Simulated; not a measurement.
**BaTiO3 (P4mm): probes of nuclei, edges and cores**

Aim: for BaTiO3 (P4mm) in the cell below, make these runs: field gradients and densities at the nuclei; the cell as listed in the source, atoms relaxed; band edges over the zone; levels beside the band edges.

The COD entry's cell or inner coordinates are ideal or old and differ from later refinements, so a difference from it is no clean test against experiment.

Program: an electronic-structure code. Level of theory: DFT r²SCAN, scalar-relativistic, plane waves, PAW. These are calculated values, not measurements.

**1. The starting structure**

The structure is tetragonal, space group P4mm (No. 99). The conventional cell has a = 3.972 Å, b = 3.972 Å, c = 4.112 Å, α = 90.00°, β = 90.00°, γ = 90.00°. Ba (site symmetry 4mm) is surrounded by 12 O at 2.79 to 2.92 Å. Around Ti (site symmetry 4mm) lie 5 O at 1.82 to 1.99 Å. O (site symmetry 2mm) is surrounded by 2 Ti at 1.99 Å and 4 Ba at 2.79 to 2.92 Å.

As a file:

```cif
data_structure
_symmetry_space_group_name_H-M 'P4mm'
_symmetry_Int_Tables_number 99
_cell_length_a 3.9723
_cell_length_b 3.9723
_cell_length_c 4.1123
_cell_angle_alpha 90.000
_cell_angle_beta 90.000
_cell_angle_gamma 90.000
_cell_volume 64.89
loop_
_atom_site_label
_atom_site_type_symbol
_atom_site_symmetry_multiplicity
_atom_site_Wyckoff_symbol
_atom_site_fract_x
_atom_site_fract_y
_atom_site_fract_z
_atom_site_occupancy
Ba1 Ba 1 a 0.00000 0.00000 0.99565 1
Ti1 Ti 1 b 0.50000 0.50000 0.47760 1
O1 O 1 b 0.50000 0.50000 0.03453 1
O2 O 2 c 0.50000 0.00000 0.51761 1
```

This cell comes from an earlier session at r²SCAN: 12.978 Å³/atom at -0.01 GPa, on a 6×6×6 mesh.

**2. Field gradients and densities at the nuclei**

input.yaml

```yaml
crystal:
  lattice:
    - [3.9723180524, 0.0, 0.0]
    - [0.0, 3.9723180524, 0.0]
    - [0.0, 0.0, 4.1123459202]
  atoms:
    - { symbol: Ba, position: [0.0, 0.0, -0.0043506823] }
    - { symbol: Ti, position: [0.5, 0.5, 0.4775951345] }
    - { symbol: O, position: [0.5, 0.5, 0.0345307524] }
    - { symbol: O, position: [0.5, 0.0, 0.5176123978] }
    - { symbol: O, position: [0.0, 0.5, 0.5176123978] }
basis:
  ecutwfc: 500
  ecutrho_ratio: 4
kpoints:
  mp_grid: { grid: [6, 6, 6] }
hamiltonian:
  xc: r2scan
scf:
  occupations: { method: gaussian, width: 0.05 }
output:
  forces: true
  stress: true
  eigenvalues: true
  efg:
    contact_densities: true
    quadrupole_moments_barn: { O: -0.02558, Ba: 0.236, Ti: 0.247 }
```

The run is started by

```console
$ dft run input.yaml --threads 4 --pin off --max-ram 10240MiB --backend cpu --events-out ev --progress --plain --runs-dir out
```

Output (excerpt; [...] marks lines left out):

```text
Warning: RAYON_NUM_THREADS=4 ignored (pool sized by the plan → 4); use --threads N
Ba: output.efg is read without spin–orbit coupling, which moves field gradients at and beside such atoms by some per cent and up to a factor of two; PAW files take it under magnetization.noncollinear and magnetization.spin_orbit
[...]
Pseudopotentials: kind: paw
Pseudopotential: Ba, paw, valence charge 10, recommended cutoff 500 eV (meta_gga), Ba.paw
Pseudopotential: Ti, paw, valence charge 12, recommended cutoff 500 eV (meta_gga), Ti.paw
Pseudopotential: O, paw, valence charge 6, recommended cutoff 500 eV (meta_gga), O.paw
Functional definition: r2SCAN
[...]
Crystal: 5 atoms, lattice volume = 64.890 Å³
[...]
  atom   1  Ba V_zz =    -0.851064   η = 0.0000   by run symmetry: allowed   C_q = -4.8566 MHz
            electrostatic potential = -9626.919203 V   contact ρ = 2064265.782247 e/Å³
  atom   2  Ti V_zz =    +1.870217   η = 0.0000   by run symmetry: allowed   C_q = +11.1697 MHz
            electrostatic potential = -2529.103333 V   contact ρ = 56729.272891 e/Å³
  atom   3  O  V_zz =    +1.933640   η = 0.0000   by run symmetry: allowed   C_q = -1.1960 MHz
            electrostatic potential = -627.837866 V   contact ρ = 2152.671374 e/Å³
[...]
            electrostatic potential = -628.039944 V   contact ρ = 2152.113636 e/Å³
[...]
            electrostatic potential = -628.039944 V   contact ρ = 2152.113636 e/Å³
--- Band table (eV; the first three rows and the last of 40) ---
[... band rows left out ...]
[...]
```

Wall time 4.4 s (4 threads of Intel Xeon Platinum 8488C (Sapphire Rapids), shared host); peak memory 0.57 GiB.

Result: volume 12.978 Å³/atom, pressure -0.01 GPa, gap on the mesh 2.23 eV.

```tsv
site	Vzz (10²¹ V/m²)	η	isotope	CQ (MHz)
Ba1	-0.851	0.00	137Ba	-4.86
Ti2	1.870	0.00	49Ti	11.17
O3	1.934	0.00	17O	-1.20
O4	2.962	0.24	17O	-1.83
O5	2.962	0.24	17O	-1.83
```

**3. The cell as listed in the source**

Changes to input.yaml since step 2:

```diff
@@ -2,5 +2,5 @@
   lattice:
-    - [3.9723180524, 0.0, 0.0]
-    - [0.0, 3.9723180524, 0.0]
-    - [0.0, 0.0, 4.1123459202]
+    - [3.9998, 0.0, 0.0]
+    - [0.0, 3.9998, 0.0]
+    - [0.0, 0.0, 4.018]
   atoms:
@@ -24,2 +24,3 @@
   eigenvalues: true
+  populations: true
   efg:
@@ -27 +28,4 @@
     quadrupole_moments_barn: { O: -0.02558, Ba: 0.236, Ti: 0.247 }
+relax:
+  f_tol: 0.01
+  max_steps: 40
```

The run is started by

```console
$ dft run input.yaml --threads 4 --pin off --max-ram 10240MiB --backend cpu --events-out ev --progress --plain --runs-dir out
```

Output:

```text
Warning: output.stress: scf.convergence.dr2_threshold = 1e-7 eV (the SCF's general default) is looser than the 5e-10 eV advised for a printed stress (1e-10 eV for each atom of the cell: 5). What an SCF threshold leaves in a stress goes as its square root, and in the free energy as the threshold itself, and one threshold admits the most on a small cell: of the crystals measured, under no hybrid functional and no lock of the moments, on runs that ended without the residual-converged pass, on stresses that held no estimate of that error, the worst erred by over 100 MPa in a component at 1e-7 eV an atom and by under 5 at 1e-10. Every solve of this run answers to scf.convergence.dr2_threshold, and the tensor of one is reported: a single SCF on the reported geometry and on this run's grids (its basis.xc_grid and basis.ecutrho_ratio typed), with scf.convergence.dr2_threshold at 5e-10 eV or tighter, prints it and tightens no other solve. Else set scf.convergence.dr2_threshold to 5e-10 eV or tighter. The threshold is an SCF's pass mark: one that does not reach it within its budget of iterations ends unconverged, or closes short of it on a stop that the run arms, and scf.convergence.dr2_threshold's page says what that costs each kind of run
Warning: RAYON_NUM_THREADS=4 ignored (pool sized by the plan → 4); use --threads N
Ba: output.efg is read without spin–orbit coupling, which moves field gradients at and beside such atoms by some per cent and up to a factor of two; PAW files take it under magnetization.noncollinear and magnetization.spin_orbit
Engine: dft, x86_64-unknown-linux-gnu
Pseudopotentials: kind: paw
Pseudopotential: Ba, paw, valence charge 10, recommended cutoff 500 eV (meta_gga), Ba.paw
Pseudopotential: Ti, paw, valence charge 12, recommended cutoff 500 eV (meta_gga), Ti.paw
Pseudopotential: O, paw, valence charge 6, recommended cutoff 500 eV (meta_gga), O.paw
Functional definition: r2SCAN
  parameter k0 = 0.174
  parameter k1 = 0.065
  parameter a1 = 4.9479
  exchange = r2scan_x(k0 = k0, k1 = k1, a1 = a1)
  correlation = r2scan_c
Crystal: 5 atoms, lattice volume = 64.282 Å³
Basis set: ecut = 500 eV, 1647 PW (Γ), exchange–correlation on 120×120×120 points (64 copies of the dense FFT grid, shifted against one another)
Bands: 25, of which v1, the nominal top of the filled ones, is band 20 counted from 1 (19 counted from 0)
Symmetry: 8 space group operations
Space group: P4mm (ITA 99), of the structure as read, at distance tolerance 4.0e-5 Å
k-points: 40 of 216 (time reversal used)
Non-local potential: Ba, projectors of the file, l = 0: 3, l = 1: 2, l = 2: 2, l = 3: 2
Non-local potential: Ti, projectors of the file, l = 0: 3, l = 1: 2, l = 2: 3, l = 3: 1
Non-local potential: O, projectors of the file, l = 0: 2, l = 1: 2, l = 2: 1
PAW form: soft (Blöchl's): semilocal exchange-correlation on the pseudo side does not see the compensation charge
PAW frozen core: Ba, regenerated for the run's functional (the file was generated under x = pbe(κ = 0.804, μ = 0.2195149727645171), c = pbe(β = 0.06672455060314922))
PAW frozen core: Ti, regenerated for the run's functional (the file was generated under x = pbe(κ = 0.804, μ = 0.2195149727645171), c = pbe(β = 0.06672455060314922))
PAW frozen core: O, regenerated for the run's functional (the file was generated under x = pbe(κ = 0.804, μ = 0.2195149727645171), c = pbe(β = 0.06672455060314922))
PAW one-centre angular grid: Ba, 302 points (default); XC on 160 Gauss nodes
PAW one-centre angular grid: Ti, 590 points (default); XC on 160 Gauss nodes
PAW one-centre angular grid: O, 302 points (default); XC on 160 Gauss nodes
Initial density: superposition of atomic densities (neutral atoms: chi_scale 0, normalization atom), corrected by the library's trained network
Initial wavefunctions: pseudopotential atomic-orbital guess
Functional: x = r2scan, c = r2scan; τ floored in thin density (d = 2e-4 eV/Å³)
SCF iter   1: F=—  HF=-10183.698622 eV  |F-HF|=—  |Δ(HF+E_count)|=         —  Δρ=2.11e-2  dr2=3.57e-1  dr2_τ=2.51e-1  ethr=1.77e-3  ⟨swp⟩=6.0  Hψ=5016  notcnv=0
preconditioner: auto → Resta (q_TF=auto, 2.521 Å⁻¹)  ε∞=4.9  [insulator: Δε(μ)=2.776 eV  Ē_g=13.199 eV  σ=0.050 eV  W_gap=1.00  n_scr=18 (ndim 8)  ℏωp=26.2 eV  f_vac=0.000  D(μ)=0.00/eV (n_scr^D=0)  ε∞_Penn≈4.9]
SCF iter   2: F=—  HF=-10183.806117 eV  |F-HF|=—  |Δ(HF+E_count)|=   1.07e-1  Δρ=1.08e-2  dr2=4.46e-2  dr2_τ=1.91e-2  ethr=8.92e-4  ⟨swp⟩=3.5  Hψ=2250  notcnv=0  defer=40
SCF iter   3: F=—  HF=-10183.800158 eV  |F-HF|=—  |Δ(HF+E_count)|=   5.96e-3  Δρ=3.58e-3  dr2=5.45e-3  dr2_τ=4.25e-4  ethr=1.11e-4  ⟨swp⟩=2.0  Hψ=1481  notcnv=0  defer=40
SCF iter   4: F=—  HF=-10183.799444 eV  |F-HF|=—  |Δ(HF+E_count)|=   7.13e-4  Δρ=1.48e-3  dr2=9.69e-4  dr2_τ=1.59e-4  ethr=1.36e-5  ⟨swp⟩=2.0  Hψ=1737  notcnv=0  defer=40
SCF iter   5: F=—  HF=-10183.799305 eV  |F-HF|=—  |Δ(HF+E_count)|=   1.39e-4  Δρ=3.56e-4  dr2=6.07e-5  dr2_τ=6.83e-6  ethr=2.42e-6  ⟨swp⟩=2.1  Hψ=1414  notcnv=0  defer=40
SCF iter   6: F=—  HF=-10183.799309 eV  |F-HF|=—  |Δ(HF+E_count)|=   3.44e-6  Δρ=1.53e-4  dr2=1.28e-5  dr2_τ=2.13e-6  ethr=1.52e-7  ⟨swp⟩=2.0  Hψ=1534  notcnv=0  defer=40
SCF iter   7: F=-10183.799307 eV  HF=-10183.799308 eV  |F-HF|=1.18e-6  |Δ(HF+E_count)|=   7.59e-7  Δρ=5.08e-5  dr2=1.78e-6  dr2_τ=8.94e-8  ethr=6.25e-9  ⟨swp⟩=8.2  Hψ=5076  notcnv=0
SCF 1 converged in 7 iterations: F = -10183.799307 eV  dr2 = 1.78e-6
relax step   1: F+E_penalty+E_count = -10183.79930681 eV  Δ(F+E_penalty+E_count) = +0.000e0 eV  max|allowed force component| = 6.310e-1 eV/Å  Δτ_max = 0.0000 Å  (7 SCF iters, dr2 threshold 2.50e-6 eV, accepted)
Initial density: handed on by an earlier stage of this run
Initial wavefunctions: those handed on with the density
iter 1 solved again at ethr=5.14e-6 eV; its pass at ethr=3.10e-3 eV (dr2=2.05e-3 eV) is discarded
SCF iter   1: F=—  HF=-10183.802990 eV  |F-HF|=—  |Δ(HF+E_count)|=         —  Δρ=1.61e-3  dr2=2.04e-3  dr2_τ=9.97e-3  ethr=5.14e-6  ⟨swp⟩=2.0  Hψ=3619  notcnv=0  defer=38
preconditioner: auto → Resta (q_TF=auto, 2.521 Å⁻¹)  ε∞=5.2  [insulator: Δε(μ)=2.253 eV  Ē_g=12.788 eV  σ=0.050 eV  W_gap=1.00  n_scr=18 (ndim 8)  ℏωp=26.2 eV  f_vac=0.000  D(μ)=0.00/eV (n_scr^D=0)  ε∞_Penn≈5.2]
SCF iter   2: F=—  HF=-10183.804589 eV  |F-HF|=—  |Δ(HF+E_count)|=   1.60e-3  Δρ=8.52e-4  dr2=5.13e-4  dr2_τ=5.26e-5  ethr=5.10e-6  ⟨swp⟩=2.0  Hψ=1627  notcnv=0  defer=38
SCF iter   3: F=—  HF=-10183.804516 eV  |F-HF|=—  |Δ(HF+E_count)|=   7.35e-5  Δρ=4.89e-4  dr2=1.92e-4  dr2_τ=1.79e-5  ethr=1.28e-6  ⟨swp⟩=2.0  Hψ=1474  notcnv=0  defer=38
SCF iter   4: F=—  HF=-10183.804491 eV  |F-HF|=—  |Δ(HF+E_count)|=   2.43e-5  Δρ=1.52e-4  dr2=1.47e-5  dr2_τ=2.29e-6  ethr=6.22e-8  ⟨swp⟩=7.8  Hψ=4966  notcnv=0
SCF iter   5: F=-10183.804493 eV  HF=-10183.804493 eV  |F-HF|=4.10e-7  |Δ(HF+E_count)|=   1.63e-6  Δρ=7.02e-5  dr2=2.12e-6  dr2_τ=3.15e-7  ethr=3.67e-8  ⟨swp⟩=6.0  Hψ=3921  notcnv=0
SCF 2 converged in 5 iterations: F = -10183.804493 eV  dr2 = 2.12e-6
relax step   2: F+E_penalty+E_count = -10183.80449343 eV  Δ(F+E_penalty+E_count) = -5.187e-3 eV  max|allowed force component| = 5.846e-1 eV/Å  Δτ_max = 0.0186 Å  (5 SCF iters, dr2 threshold 2.49e-5 eV, accepted)
SCF iter   1: F=—  HF=-10183.808807 eV  |F-HF|=—  |Δ(HF+E_count)|=         —  Δρ=2.18e-3  dr2=3.05e-3  dr2_τ=1.46e-2  ethr=2.24e-5  ⟨swp⟩=2.4  Hψ=2574  notcnv=0  defer=40
preconditioner: auto → Resta (q_TF=auto, 2.521 Å⁻¹)  ε∞=5.2  [insulator: Δε(μ)=2.256 eV  Ē_g=12.748 eV  σ=0.050 eV  W_gap=1.00  n_scr=18 (ndim 8)  ℏωp=26.2 eV  f_vac=0.000  D(μ)=0.00/eV (n_scr^D=0)  ε∞_Penn≈5.2]
SCF iter   2: F=—  HF=-10183.812601 eV  |F-HF|=—  |Δ(HF+E_count)|=   3.79e-3  Δρ=1.24e-3  dr2=6.96e-4  dr2_τ=1.20e-4  ethr=7.62e-6  ⟨swp⟩=2.0  Hψ=2280  notcnv=0  defer=40
SCF iter   3: F=—  HF=-10183.812503 eV  |F-HF|=—  |Δ(HF+E_count)|=   9.80e-5  Δρ=5.64e-4  dr2=1.82e-4  dr2_τ=2.01e-5  ethr=1.74e-6  ⟨swp⟩=2.0  Hψ=1520  notcnv=0  defer=40
SCF iter   4: F=—  HF=-10183.812486 eV  |F-HF|=—  |Δ(HF+E_count)|=   1.76e-5  Δρ=2.02e-4  dr2=2.79e-5  dr2_τ=1.99e-6  ethr=4.56e-7  ⟨swp⟩=2.3  Hψ=1362  notcnv=0  defer=40
SCF iter   5: F=-10183.812484 eV  HF=-10183.812485 eV  |F-HF|=3.23e-7  |Δ(HF+E_count)|=   1.10e-6  Δρ=8.36e-5  dr2=3.33e-6  dr2_τ=4.51e-7  ethr=5.34e-8  ⟨swp⟩=9.0  Hψ=4410  notcnv=0
SCF 3 converged in 5 iterations: F = -10183.812484 eV  dr2 = 3.33e-6
relax step   3: F+E_penalty+E_count = -10183.81248436 eV  Δ(F+E_penalty+E_count) = -7.991e-3 eV  max|allowed force component| = 3.140e-1 eV/Å  Δτ_max = 0.0118 Å  (5 SCF iters, dr2 threshold 2.14e-5 eV, accepted)
SCF iter   1: F=—  HF=-10183.806586 eV  |F-HF|=—  |Δ(HF+E_count)|=         —  Δρ=2.93e-3  dr2=4.88e-3  dr2_τ=3.21e-2  ethr=1.68e-4  ⟨swp⟩=2.8  Hψ=2331  notcnv=0  defer=40
preconditioner: auto → Resta (q_TF=auto, 2.521 Å⁻¹)  ε∞=5.3  [insulator: Δε(μ)=2.244 eV  Ē_g=12.692 eV  σ=0.050 eV  W_gap=1.00  n_scr=18 (ndim 8)  ℏωp=26.2 eV  f_vac=0.000  D(μ)=0.00/eV (n_scr^D=0)  ε∞_Penn≈5.3]
SCF iter   2: F=—  HF=-10183.816422 eV  |F-HF|=—  |Δ(HF+E_count)|=   9.84e-3  Δρ=1.64e-3  dr2=1.17e-3  dr2_τ=1.81e-4  ethr=1.22e-5  ⟨swp⟩=2.0  Hψ=2280  notcnv=0  defer=40
SCF iter   3: F=—  HF=-10183.816269 eV  |F-HF|=—  |Δ(HF+E_count)|=   1.52e-4  Δρ=7.83e-4  dr2=3.26e-4  dr2_τ=4.09e-5  ethr=2.92e-6  ⟨swp⟩=2.0  Hψ=1521  notcnv=0  defer=40
SCF iter   4: F=—  HF=-10183.816235 eV  |F-HF|=—  |Δ(HF+E_count)|=   3.42e-5  Δρ=1.83e-4  dr2=2.07e-5  dr2_τ=2.48e-6  ethr=7.11e-8  ⟨swp⟩=8.3  Hψ=5089  notcnv=0
SCF iter   5: F=—  HF=-10183.816238 eV  |F-HF|=—  |Δ(HF+E_count)|=   2.54e-6  Δρ=1.06e-4  dr2=4.63e-6  dr2_τ=7.95e-7  ethr=5.18e-8  ⟨swp⟩=6.0  Hψ=4042  notcnv=0
SCF iter   6: F=-10183.816238 eV  HF=-10183.816238 eV  |F-HF|=1.09e-7  |Δ(HF+E_count)|=   3.74e-7  Δρ=3.28e-5  dr2=6.13e-7  dr2_τ=6.70e-8  ethr=1.16e-8  ⟨swp⟩=4.7  Hψ=3546  notcnv=0
SCF 4 converged in 6 iterations: F = -10183.816238 eV  dr2 = 6.13e-7
relax step   4: F+E_penalty+E_count = -10183.81623808 eV  Δ(F+E_penalty+E_count) = -3.754e-3 eV  max|allowed force component| = 4.381e-3 eV/Å  Δτ_max = 0.0199 Å  (6 SCF iters, dr2 threshold 2.85e-5 eV, accepted)
iter 1 solved again at ethr=1.54e-9 eV; its pass at ethr=3.10e-3 eV (dr2=6.15e-7 eV) is discarded
SCF iter   1: F=—  HF=-10183.816238 eV  |F-HF|=—  |Δ(HF+E_count)|=         —  Δρ=3.28e-5  dr2=6.14e-7  dr2_τ=6.70e-8  ethr=1.54e-9  ⟨swp⟩=1.0  Hψ=2960  notcnv=0
preconditioner: auto → Resta (q_TF=auto, 2.521 Å⁻¹)  ε∞=5.3  [insulator: Δε(μ)=2.216 eV  Ē_g=12.657 eV  σ=0.050 eV  W_gap=1.00  n_scr=18 (ndim 8)  ℏωp=26.2 eV  f_vac=0.000  D(μ)=0.00/eV (n_scr^D=0)  ε∞_Penn≈5.3]
SCF iter   2: F=—  HF=-10183.816238 eV  |F-HF|=—  |Δ(HF+E_count)|=   5.14e-8  Δρ=2.00e-5  dr2=2.19e-7  dr2_τ=1.93e-8  ethr=1.54e-9  ⟨swp⟩=2.2  Hψ=1276  notcnv=0
SCF iter   3: F=-10183.816238 eV  HF=-10183.816238 eV  |F-HF|=3.06e-8  |Δ(HF+E_count)|=   5.08e-8  Δρ=1.11e-5  dr2=9.56e-8  dr2_τ=7.67e-9  ethr=2.50e-10  ⟨swp⟩=4.3  Hψ=3374  notcnv=0
SCF 5 converged in 3 iterations: F = -10183.816238 eV  dr2 = 9.56e-8
relax step   5: F+E_penalty+E_count = -10183.81623826 eV  Δ(F+E_penalty+E_count) = -1.809e-7 eV  max|allowed force component| = 4.154e-3 eV/Å  Δτ_max = 0.0000 Å  (3 SCF iters, accepted)
iter 1 solved again at ethr=2.39e-10 eV; its pass at ethr=3.10e-3 eV (dr2=9.58e-8 eV) is discarded
SCF iter   1: F=—  HF=-10183.816238 eV  |F-HF|=—  |Δ(HF+E_count)|=         —  Δρ=1.11e-5  dr2=9.56e-8  dr2_τ=7.67e-9  ethr=2.39e-10  ⟨swp⟩=1.0  Hψ=4152  notcnv=0
SCF iter   2: F=-10183.816238 eV  HF=-10183.816238 eV  |F-HF|=5.43e-9  |Δ(HF+E_count)|=   3.25e-9  Δρ=6.96e-6  dr2=3.71e-8  dr2_τ=3.34e-9  ethr=2.39e-10  ⟨swp⟩=4.0  Hψ=3043  notcnv=0
SCF 6 converged in 2 iterations: F = -10183.816238 eV  dr2 = 3.71e-8
SCF converged after 2 iterations
Free energy (F): -10183.816238 eV
Harris-Foulkes:  -10183.816238 eV  (|F-HF|=5.43e-9)
Internal energy: -10183.816238 eV  (E = F + TS)
E sigma→0 (E₀):  -10183.816238 eV
Fermi energy:    11.136077 eV
--- Per-component energies (eV) ---
  E_band       = -174.931243
  E_kinetic    = 974.214344
  E_local      = -2107.841721  (includes V_loc(G=0)·N_el)
  E_nonlocal   = 199.585797
  E_hartree    = 823.890094
  E_xc         = -475.427823
  E_vxc        = -604.412353  (∫ρ·V_xc dr)
  E_paw        = -6785.091137  (= ΣΔE_a)
  E_vpaw       = -321.041648  (= ΣTr[D̂ρ^β])
  E_aug_tail   = 0.003059  (compensation charges beyond the density's cutoff)
  E_vtau       = 36.780955  (kinetic-family band-sum trace: ∫τ·v_τ [+ j·A + Jᵃ·Aᵃ] dr)
  E_ewald      = -2812.869987
  E_core_change = -0.278864  (= ΣΔE_core)
  E_smearing   = -0.000000  (= −TS)
  E_closure    = -0.000000  (closes the sum)
  Σ components = -10183.816238   (vs F -10183.816238, Δ=0.00e0)
--- Forces (eV/Å), atoms counted from 1 ---
  atom   1  Ba    -0.00000000     0.00000000     0.00173874
  atom   2  Ti     0.00000000     0.00000000    -0.00186978
  atom   3  O      0.00000000     0.00000000    -0.00422953
  atom   4  O     -0.00000000     0.00000000     0.00211376
  atom   5  O      0.00000000    -0.00000000     0.00211376
  max |Σ_I F_I| component: 1.33e-4 eV/Å
--- Stress (GPa, compression-positive) ---
       -0.748123       0.000000       0.000000
        0.000000      -0.748123       0.000000
        0.000000       0.000000       2.068670
  P = ⅓ Tr σ = 0.1908 GPa (1.908 kbar)
--- PAW observables at the nuclei: V_zz in 10²¹ V/m², potentials from the cell's mean, atoms counted from 1 ---
  atom   1  Ba V_zz =    -0.832639   η = 0.0000   by run symmetry: allowed   C_q = -4.7514 MHz
            electrostatic potential = -9627.148619 V   contact ρ = 2064265.856310 e/Å³
  atom   2  Ti V_zz =    -0.088978   η = 0.0000   by run symmetry: allowed   C_q = -0.5314 MHz
            electrostatic potential = -2529.160339 V   contact ρ = 56729.064830 e/Å³
  atom   3  O  V_zz =    +1.886398   η = 0.0000   by run symmetry: allowed   C_q = -1.1668 MHz
            electrostatic potential = -628.018551 V   contact ρ = 2152.506164 e/Å³
  atom   4  O  V_zz =    +3.158603   η = 0.0292   by run symmetry: allowed   C_q = -1.9537 MHz
            electrostatic potential = -628.182983 V   contact ρ = 2152.116557 e/Å³
  atom   5  O  V_zz =    +3.158603   η = 0.0292   by run symmetry: allowed   C_q = -1.9537 MHz
            electrostatic potential = -628.182983 V   contact ρ = 2152.116557 e/Å³
--- Band table (eV; the first three rows and the last of 40) ---
  k-point 0: bands = ["-48.7437", "-23.9653", "-23.8838", "-23.8838", "-15.3700", "-7.8670", "-7.2902", "-7.1635", "-0.1504", "-0.1504", "-0.1358", "7.6199", "7.6573", "7.6573", "8.6120", "8.6120", "8.8269", "9.6215", "9.6981", "9.6981", "12.2443", "12.5705", "12.5705", "14.3898", "14.6134"]
  k-point 1: bands = ["-48.7435", "-23.9791", "-23.8833", "-23.8833", "-15.3387", "-7.8574", "-7.2888", "-7.1561", "-0.1103", "-0.1103", "-0.0334", "7.1437", "7.5855", "7.5855", "8.3691", "8.3691", "8.6238", "9.1323", "9.5995", "9.5995", "12.2744", "12.9681", "12.9681", "14.3887", "15.2434"]
  k-point 2: bands = ["-48.7430", "-24.0066", "-23.8823", "-23.8823", "-15.2747", "-7.9509", "-7.1571", "-7.1414", "-0.0270", "-0.0270", "0.1701", "6.2409", "7.3687", "7.3687", "8.0513", "8.0513", "8.2654", "8.4241", "9.4134", "9.4134", "12.3362", "13.6901", "13.6901", "14.3889", "16.1901"]
  k-point 39: bands = ["-48.7410", "-24.0141", "-23.9349", "-23.9349", "-15.0883", "-7.1252", "-6.9277", "-6.9277", "-0.8690", "-0.8690", "-0.8255", "5.4832", "6.0503", "6.1582", "7.5355", "7.5355", "7.6490", "9.8709", "9.8709", "10.0278", "14.6024", "14.6280", "14.6280", "17.1919", "17.4873"]
--- Relaxed structure (5 steps of the walk, 5 accepted, 0 SCFs on fresh bases) ---
  F+E_penalty+E_count = -10183.81623826 eV   max|allowed force component| = 4.154e-3 eV/Å
  atoms:
    - { symbol: Ba, position: [8.80829906644185e-19, 1.5769339886664825e-34, 0.0001623881903108309] }
    - { symbol: Ti, position: [0.49999999999999994, 0.49999999999999994, 0.48495195210736974] }
    - { symbol: O, position: [0.49999999999999994, 0.49999999999999994, 0.026886236923878086] }
    - { symbol: O, position: [0.49999999999999994, -1.0833897632059804e-35, 0.5154997114892207] }
    - { symbol: O, position: [-4.1233951250870823e-19, 0.49999999999999994, 0.5154997114892207] }
--- Löwdin populations: 5 sites ---
  site symbol       q [e]
     0     Ba      8.2166
     1     Ti     10.6991
     2      O      6.8820
     3      O      6.9309
     4      O      6.9309
  spilling = 0.008514 (of n_electrons = 40.000000)
```

Run time: 16 s. Hardware: 4 threads of Intel Xeon Platinum 8488C (Sapphire Rapids), shared host; peak memory 0.61 GiB.

The steps of the relaxation:

```tsv
step	energy from step 1 (meV/atom)	largest force component (eV/Å)
1	0.0	0.631
2	-1.0	0.585
3	-2.6	0.314
4	-3.4	0.004
5	-3.4	0.004
```

Step 1 is the start.

This gives: volume 12.856 Å³/atom, pressure 0.19 GPa, mesh gap 2.22 eV.

```tsv
site	Vzz (10²¹ V/m²)	η	isotope	CQ (MHz)
Ba1	-0.833	0.00	137Ba	-4.75
Ti2	-0.089	0.00	49Ti	-0.53
O3	1.886	0.00	17O	-1.17
O4	3.159	0.03	17O	-1.95
O5	3.159	0.03	17O	-1.95
```

(Continued in part 2 of 2.)
